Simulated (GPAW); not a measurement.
## YbH3 in GPAW: convergence with density grid spacing (A)

Input of the first run (density grid spacing (A) 0.24); the others differ in this setting and in those tied to it:

The input run.py:

```python
from ase import Atoms
from ase.dft.bandgap import bandgap
from ase.io import write
from ase.units import GPa
from gpaw import GPAW, PW

atoms = Atoms(['Yb', 'H', 'H', 'H'],
              cell=[[0.0, 2.604971, 2.604971],
                    [2.604971, 0.0, 2.604971],
                    [2.604971, 2.604971, 0.0]],
              scaled_positions=[[0.0, 0.0, 0.0],
                                [0.5, 0.5, 0.5],
                                [0.25, 0.25, 0.25],
                                [0.75, 0.75, 0.75]],
              pbc=True)
atoms.set_initial_magnetic_moments([1.0, 0.0, 0.0, 0.0])

calc = GPAW(mode=PW(800),
            h=0.24,
            xc='PBE',
            kpts={'size': (7, 7, 7), 'gamma': True},
            occupations={'name': 'fermi-dirac', 'width': 0.05},
            nbands=29,
            convergence={'density': 1e-05, 'energy': 1e-05},
            maxiter=100,
            txt='gpaw.txt')
atoms.calc = calc
energy = atoms.get_potential_energy()
forces = atoms.get_forces()
stress = atoms.get_stress()
calc.write('gs.gpw')
write('result.traj', atoms)
print(f'Energy: {energy:.6f} eV')
print('Forces (eV/A):')
print(forces.round(4))
print('Stress (GPa):', (stress / GPa).round(3))
print('Moments:', calc.get_magnetic_moments().round(3))
print('Fermi level:', round(calc.get_fermi_level(), 4), 'eV')
print(f'Gap: {bandgap(calc)[0]:.4f} eV, direct: {bandgap(calc, direct=True)[0]:.4f} eV')
```

Potentials or basis: GPAW PAW data sets (gpaw-data 1.2.1), pw.

Launch:

```sh
$ OMP_NUM_THREADS=1 python run.py
```

The cell comes from a database or a generator and needn't be the stable form of this composition.

Hardware: 1 thread of Arm Neoverse V1, on a shared host.

```
density grid spacing (A)  energy less the tightest run, at zero smearing (meV/atom)  pressure (GPa)  SCF cycles  CPU time (s)  peak memory (GiB)
                    0.24                                                      -0.28           -4.52          14            36               0.19
                     0.2                                                       0.03           -4.60          14            42                0.2
                    0.17                                                      -0.03           -4.60          14            65               0.22
                    0.15                                                      -0.03           -4.60          14            60               0.22
                    0.13                                                      -0.01           -4.60          14           110               0.26
                    0.11                                                       0.00           -4.60          14           160               0.31
                    0.09                                                       0.00           -4.60          14           250               0.41
```

Against the tightest run, the energy stays within 1 meV/atom from 0.24 on; the pressure stays within 0.1 GPa from 0.24 on. The tightest run that finished is the yardstick and may itself not be fully converged.

Caveat, for the tightest run too: one-centre terms of the f shell are cut off; spin-orbit coupling is left out, which moves the levels of the heavy elements; without U or exact exchange the f levels are misplaced, which can close gaps and shift moments and volumes. The state reached can hang on the start; a lower one may exist.
